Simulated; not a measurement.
# B2ClH3Se: a few dozen steps of dynamics

Aim: follow B2ClH3Se for 50 steps at constant energy (1500 K) and see how far bonds stretch and how energy moves between motion and potential.

Computed with an electronic-structure code, Gaussian basis. Level: PBE/6-31G*.

## (1) The relaxed structure

The geometry comes from an earlier relaxation with PBE0-D4 in a triple-zeta def2 set; it is a stationary point, not always the lowest conformer.

7 atoms, charge 0, spin multiplicity 1.

Atoms are counted from 1 here; the program's logs count them from 0.

Bond lengths: Cl1–B2 1.749 Å, B2–B3 1.665 Å, B2–H5 1.196 Å, B3–Se4 1.905 Å, B3–H6 1.195 Å, Se4–H7 1.470 Å. Angles: Cl1–B2–B3 119.6°, Cl1–B2–H5 115.6°, B3–B2–H5 124.7°, B2–B3–Se4 120.7°, B2–B3–H6 121.7°, Se4–B3–H6 117.7°, B3–Se4–H7 97.7°.

## (2) The run

in.yaml reads:

```yaml
crystal:
  periodic: [false, false, false]
  atoms:
    - {symbol: Cl, position_ang: [-1.089289, -1.806494, 1.524121]}
    - {symbol: B, position_ang: [-0.041402, -0.436189, 1.237036]}
    - {symbol: B, position_ang: [-0.115492, 0.366432, -0.220382]}
    - {symbol: Se, position_ang: [0.949792, -0.198415, -1.695768]}
    - {symbol: H, position_ang: [0.671361, -0.130267, 2.147179]}
    - {symbol: H, position_ang: [-0.823705, 1.315216, -0.378811]}
    - {symbol: H, position_ang: [0.510036, 0.821717, -2.659075]}
basis:
  gaussian: {orbitals: "6-31G*"}
hamiltonian: {xc: {name: PBE}}
md: {timestep: 1 fs, n_steps: 50, ensemble: nve, temperature: 1500, initial_velocities: maxwell_boltzmann, seed: 835}
```

On the command line:

```sh
$ dft run in.yaml --threads 2 --pin off --events-out ev --progress --plain --max-ram 4352MiB
```

Standard output:

```text
Functional definition: PBE
  name "PBE"
  cite "Perdew, Burke & Ernzerhof, Phys. Rev. Lett. 77, 3865 (1996) doi:10.1103/PhysRevLett.77.3865"
  parent pbe
  parameter kappa = 0.804
  parameter beta = 0.06672455060314922
  exchange = pbe_x(kappa = kappa, mu = beta*pi^2/3)
  correlation = pbe_c(beta = beta)
1013 factors; their error is unknown
mean field evaluation 1: about -79246.2785 eV, gradient 2.8e1 eV
mean field evaluation 2: about -79242.3121 eV, gradient 4.3e1 eV
mean field evaluation 4: about -79248.8269 eV, gradient 1.9e0 eV
mean field evaluation 8: about -79248.8355 eV, gradient 5.2e-2 eV
mean field evaluation 16: about -79248.7579 eV, gradient 3.5e-5 eV
mean field -79248.75792047 eV, -2912.3381368398 hartree, gradient 3.5e-5 eV, S^2 0.000000; 0 other end points of the search recorded, 0 dependent functions left out
the calculation of the forces begins
reference -79248.75795123 eV, -2912.3381379701 hartree; 32, 32 occupied and 58, 58 virtual orbitals, 1013 factors
md step     0: t =     0.00 fs  T =  1500.0 K  F+E_penalty+E_count = -79248.75792047 eV  E_kin = 0.969450 eV  conserved = -79247.78847048 eV  (26 SCF iters)
these checks for a lower state are left out or cut short: starts, cluster_reference, orbital_swaps, neighbouring_geometries, increment
1013 factors; their error is unknown
mean field -79248.65152672 eV, -2912.3342269416 hartree, gradient 2.6e-5 eV, S^2 0.000000; 0 other end points of the search recorded, 0 dependent functions left out
the calculation of the forces begins
reference -79248.65155732 eV, -2912.3342280662 hartree; 32, 32 occupied and 58, 58 virtual orbitals, 1013 factors
md step     1: t =     1.00 fs  T =  1341.2 K  F+E_penalty+E_count = -79248.65152672 eV  E_kin = 0.866790 eV  conserved = -79247.78473624 eV  (29 SCF iters)
these checks for a lower state are left out or cut short: starts, cluster_reference, orbital_swaps, neighbouring_geometries, increment
1013 factors; their error is unknown
mean field -79248.43962478 eV, -2912.3264396890 hartree, gradient 2.6e-5 eV, S^2 0.000000; 0 other end points of the search recorded, 0 dependent functions left out
the calculation of the forces begins
reference -79248.43965528 eV, -2912.3264408099 hartree; 32, 32 occupied and 58, 58 virtual orbitals, 1013 factors
md step     2: t =     2.00 fs  T =  1038.3 K  F+E_penalty+E_count = -79248.43962478 eV  E_kin = 0.671036 eV  conserved = -79247.76858866 eV  (29 SCF iters)
[... from here on, the SCF cycles and remarks between the steps are left out ...]
md step     3: t =     3.00 fs  T =   907.3 K  F+E_penalty+E_count = -79248.35236758 eV  E_kin = 0.586388 eV  conserved = -79247.76598003 eV  (29 SCF iters)
md step     4: t =     4.00 fs  T =  1001.5 K  F+E_penalty+E_count = -79248.42721998 eV  E_kin = 0.647240 eV  conserved = -79247.77998019 eV  (29 SCF iters)
md step     5: t =     5.00 fs  T =  1062.0 K  F+E_penalty+E_count = -79248.47051548 eV  E_kin = 0.686339 eV  conserved = -79247.78417608 eV  (29 SCF iters)
md step     6: t =     6.00 fs  T =   956.3 K  F+E_penalty+E_count = -79248.39686621 eV  E_kin = 0.618061 eV  conserved = -79247.77880500 eV  (30 SCF iters)
md step     7: t =     7.00 fs  T =   763.5 K  F+E_penalty+E_count = -79248.26687745 eV  E_kin = 0.493428 eV  conserved = -79247.77344932 eV  (30 SCF iters)
md step     8: t =     8.00 fs  T =   597.5 K  F+E_penalty+E_count = -79248.15735398 eV  E_kin = 0.386177 eV  conserved = -79247.77117732 eV  (30 SCF iters)
md step     9: t =     9.00 fs  T =   516.9 K  F+E_penalty+E_count = -79248.10523873 eV  E_kin = 0.334058 eV  conserved = -79247.77118119 eV  (30 SCF iters)
md step    10: t =    10.00 fs  T =   529.2 K  F+E_penalty+E_count = -79248.11387577 eV  E_kin = 0.342020 eV  conserved = -79247.77185562 eV  (30 SCF iters)
md step    11: t =    11.00 fs  T =   621.6 K  F+E_penalty+E_count = -79248.17459297 eV  E_kin = 0.401713 eV  conserved = -79247.77288009 eV  (30 SCF iters)
md step    12: t =    12.00 fs  T =   764.2 K  F+E_penalty+E_count = -79248.27021154 eV  E_kin = 0.493884 eV  conserved = -79247.77632726 eV  (30 SCF iters)
md step    13: t =    13.00 fs  T =   878.0 K  F+E_penalty+E_count = -79248.34982487 eV  E_kin = 0.567466 eV  conserved = -79247.78235886 eV  (28 SCF iters)
md step    14: t =    14.00 fs  T =   861.9 K  F+E_penalty+E_count = -79248.33940598 eV  E_kin = 0.557037 eV  conserved = -79247.78236936 eV  (29 SCF iters)
md step    15: t =    15.00 fs  T =   763.2 K  F+E_penalty+E_count = -79248.26364324 eV  E_kin = 0.493231 eV  conserved = -79247.77041247 eV  (30 SCF iters)
md step    16: t =    16.00 fs  T =   811.5 K  F+E_penalty+E_count = -79248.29237038 eV  E_kin = 0.524467 eV  conserved = -79247.76790363 eV  (30 SCF iters)
md step    17: t =    17.00 fs  T =  1041.9 K  F+E_penalty+E_count = -79248.45488511 eV  E_kin = 0.673392 eV  conserved = -79247.78149269 eV  (47 SCF iters)
md step    18: t =    18.00 fs  T =  1202.0 K  F+E_penalty+E_count = -79248.56287606 eV  E_kin = 0.776836 eV  conserved = -79247.78603984 eV  (30 SCF iters)
md step    19: t =    19.00 fs  T =  1158.1 K  F+E_penalty+E_count = -79248.52863088 eV  E_kin = 0.748469 eV  conserved = -79247.78016191 eV  (30 SCF iters)
md step    20: t =    20.00 fs  T =  1001.3 K  F+E_penalty+E_count = -79248.42093332 eV  E_kin = 0.647142 eV  conserved = -79247.77379136 eV  (30 SCF iters)
md step    21: t =    21.00 fs  T =   868.6 K  F+E_penalty+E_count = -79248.33211258 eV  E_kin = 0.561352 eV  conserved = -79247.77076021 eV  (30 SCF iters)
md step    22: t =    22.00 fs  T =   833.8 K  F+E_penalty+E_count = -79248.30989786 eV  E_kin = 0.538870 eV  conserved = -79247.77102781 eV  (30 SCF iters)
md step    23: t =    23.00 fs  T =   894.2 K  F+E_penalty+E_count = -79248.35152730 eV  E_kin = 0.577896 eV  conserved = -79247.77363139 eV  (30 SCF iters)
md step    24: t =    24.00 fs  T =   991.1 K  F+E_penalty+E_count = -79248.41781632 eV  E_kin = 0.640577 eV  conserved = -79247.77723968 eV  (30 SCF iters)
md step    25: t =    25.00 fs  T =  1043.6 K  F+E_penalty+E_count = -79248.45491957 eV  E_kin = 0.674469 eV  conserved = -79247.78045086 eV  (27 SCF iters)
md step    26: t =    26.00 fs  T =   982.4 K  F+E_penalty+E_count = -79248.41735513 eV  E_kin = 0.634952 eV  conserved = -79247.78240301 eV  (30 SCF iters)
md step    27: t =    27.00 fs  T =   784.6 K  F+E_penalty+E_count = -79248.28728634 eV  E_kin = 0.507118 eV  conserved = -79247.78016813 eV  (30 SCF iters)
md step    28: t =    28.00 fs  T =   544.0 K  F+E_penalty+E_count = -79248.12145258 eV  E_kin = 0.351606 eV  conserved = -79247.76984612 eV  (30 SCF iters)
md step    29: t =    29.00 fs  T =   477.6 K  F+E_penalty+E_count = -79248.07503882 eV  E_kin = 0.308698 eV  conserved = -79247.76634081 eV  (30 SCF iters)
md step    30: t =    30.00 fs  T =   633.4 K  F+E_penalty+E_count = -79248.18867875 eV  E_kin = 0.409337 eV  conserved = -79247.77934130 eV  (30 SCF iters)
md step    31: t =    31.00 fs  T =   765.4 K  F+E_penalty+E_count = -79248.28037737 eV  E_kin = 0.494693 eV  conserved = -79247.78568431 eV  (29 SCF iters)
md step    32: t =    32.00 fs  T =   707.5 K  F+E_penalty+E_count = -79248.23756270 eV  E_kin = 0.457259 eV  conserved = -79247.78030352 eV  (30 SCF iters)
md step    33: t =    33.00 fs  T =   534.2 K  F+E_penalty+E_count = -79248.11843478 eV  E_kin = 0.345284 eV  conserved = -79247.77315033 eV  (30 SCF iters)
md step    34: t =    34.00 fs  T =   395.9 K  F+E_penalty+E_count = -79248.02493062 eV  E_kin = 0.255864 eV  conserved = -79247.76906635 eV  (31 SCF iters)
md step    35: t =    35.00 fs  T =   389.9 K  F+E_penalty+E_count = -79248.02045321 eV  E_kin = 0.252020 eV  conserved = -79247.76843323 eV  (31 SCF iters)
md step    36: t =    36.00 fs  T =   533.9 K  F+E_penalty+E_count = -79248.11575026 eV  E_kin = 0.345083 eV  conserved = -79247.77066739 eV  (31 SCF iters)
md step    37: t =    37.00 fs  T =   774.8 K  F+E_penalty+E_count = -79248.27587779 eV  E_kin = 0.500746 eV  conserved = -79247.77513170 eV  (31 SCF iters)
md step    38: t =    38.00 fs  T =  1007.6 K  F+E_penalty+E_count = -79248.43189992 eV  E_kin = 0.651212 eV  conserved = -79247.78068819 eV  (30 SCF iters)
md step    39: t =    39.00 fs  T =  1110.5 K  F+E_penalty+E_count = -79248.50250129 eV  E_kin = 0.717689 eV  conserved = -79247.78481187 eV  (30 SCF iters)
md step    40: t =    40.00 fs  T =  1014.8 K  F+E_penalty+E_count = -79248.43834222 eV  E_kin = 0.655867 eV  conserved = -79247.78247543 eV  (30 SCF iters)
md step    41: t =    41.00 fs  T =   815.9 K  F+E_penalty+E_count = -79248.29771114 eV  E_kin = 0.527293 eV  conserved = -79247.77041806 eV  (30 SCF iters)
md step    42: t =    42.00 fs  T =   773.5 K  F+E_penalty+E_count = -79248.26479090 eV  E_kin = 0.499926 eV  conserved = -79247.76486533 eV  (30 SCF iters)
md step    43: t =    43.00 fs  T =   978.1 K  F+E_penalty+E_count = -79248.41107262 eV  E_kin = 0.632123 eV  conserved = -79247.77895002 eV  (30 SCF iters)
md step    44: t =    44.00 fs  T =  1166.9 K  F+E_penalty+E_count = -79248.54232716 eV  E_kin = 0.754173 eV  conserved = -79247.78815463 eV  (29 SCF iters)
md step    45: t =    45.00 fs  T =  1119.3 K  F+E_penalty+E_count = -79248.50696676 eV  E_kin = 0.723408 eV  conserved = -79247.78355831 eV  (29 SCF iters)
md step    46: t =    46.00 fs  T =   886.6 K  F+E_penalty+E_count = -79248.34872148 eV  E_kin = 0.573034 eV  conserved = -79247.77568744 eV  (30 SCF iters)
md step    47: t =    47.00 fs  T =   630.6 K  F+E_penalty+E_count = -79248.17815271 eV  E_kin = 0.407528 eV  conserved = -79247.77062484 eV  (30 SCF iters)
md step    48: t =    48.00 fs  T =   471.0 K  F+E_penalty+E_count = -79248.07340426 eV  E_kin = 0.304394 eV  conserved = -79247.76901059 eV  (30 SCF iters)
md step    49: t =    49.00 fs  T =   450.4 K  F+E_penalty+E_count = -79248.06111369 eV  E_kin = 0.291077 eV  conserved = -79247.77003714 eV  (48 SCF iters)
these checks for a lower state are left out or cut short: starts, cluster_reference, orbital_swaps, neighbouring_geometries, increment
1013 factors; their error is unknown
mean field -79248.12577549 eV, -2912.3149059403 hartree, gradient 1.0e-5 eV, S^2 0.000000; 0 other end points of the search recorded, 0 dependent functions left out
the calculation of the forces begins
reference -79248.12580644 eV, -2912.3149070776 hartree; 32, 32 occupied and 58, 58 virtual orbitals, 1013 factors
1013 factors; their error is unknown
mean field evaluation 416: about -79248.2039 eV, gradient 3.3e-1 eV
mean field -79248.12577549 eV, -2912.3149059403 hartree, gradient 1.0e-5 eV, S^2 0.000000; 1 other end points of the search recorded, 0 dependent functions left out
the calculation of the forces begins
reference -79248.12580644 eV, -2912.3149070776 hartree; 32, 32 occupied and 58, 58 virtual orbitals, 1013 factors
md step    50: t =    50.00 fs  T =   545.9 K  F+E_penalty+E_count = -79248.12577549 eV  E_kin = 0.352828 eV  conserved = -79247.77294794 eV  (48 SCF iters)
Total energy: -79248.12580644 eV, -2912.3149070776 hartree
Atom 0 at    -0.937820    -1.727870     1.228133 Å, force    -0.576067    -0.432363     0.697928 eV/Å
Atom 1 at    -0.037356    -0.224572     1.393092 Å, force     1.327787    -0.698309    -0.860785 eV/Å
Atom 2 at    -0.045192     0.416038    -0.128057 Å, force    -2.505759     3.048898    -0.045711 eV/Å
Atom 3 at     0.874217    -0.267366    -1.596388 Å, force     0.583407    -0.107703    -1.819605 eV/Å
Atom 4 at     0.738673    -0.086989     2.301087 Å, force    -0.496102     0.210414     0.370441 eV/Å
Atom 5 at    -0.932568     1.407251    -0.370221 Å, force     1.427184    -1.580224     0.361854 eV/Å
Atom 6 at     0.348182     0.521792    -2.861569 Å, force     0.239549    -0.440712     1.295879 eV/Å
Dipole moment:     0.005443     0.179797    -0.112203 e Å
```

Wall time 59 s (2 threads of Arm Neoverse V2, shared host).

## (3) Frames and traces

Every 4 steps, with energies from the start:

```csv
time (fs),T (K),potential (meV),conserved (meV),B3–H6 (Å)
0.0,1500,0.0,0.00,1.195
4.0,1001,330.7,8.49,1.114
8.0,598,600.6,17.29,1.363
12.0,764,487.7,12.14,1.272
16.0,811,465.6,20.57,1.071
20.0,1001,337.0,14.68,1.318
24.0,991,340.1,11.23,1.342
28.0,544,636.5,18.62,1.089
32.0,708,520.4,8.17,1.243
36.0,534,642.2,17.80,1.375
40.0,1015,319.6,5.99,1.148
44.0,1167,215.6,0.31,1.159
48.0,471,684.5,19.46,1.378
```

Positions (Å) and forces (eV/Å) at 50.0 fs:

```xyz
7

Cl   -0.938   -1.728    1.228   -0.576   -0.432    0.698
B    -0.037   -0.225    1.393    1.328   -0.698   -0.861
B    -0.045    0.416   -0.128   -2.506    3.049   -0.046
Se    0.874   -0.267   -1.596    0.583   -0.108   -1.820
H     0.739   -0.087    2.301   -0.496    0.210    0.370
H    -0.933    1.407   -0.370    1.427   -1.580    0.362
H     0.348    0.522   -2.862    0.240   -0.441    1.296
```

## (4) Summary of results

```
                              quantity                           value
                                length              50 steps of 1.0 fs
     temperature, first and last frame                     1500, 546 K
              temperature, second half  mean 751 K, from 390 to 1167 K
                swing of the potential                         737 meV
largest change of the conserved energy                       23.60 meV
                        range of B3–H6                1.071 to 1.383 Å
```

What this shows: From 1500 K at the start the temperature swings between 390 and 1500 K: with 7 atoms it has no steady value yet; starting near a minimum, about half of the kinetic energy flows into the potential. The conserved energy moves by 23.60 meV, 3.2 % of the potential's swing. B3–H6 swings most, by 0.31 Å; no bond breaks. A run of 50 fs gives no averages.
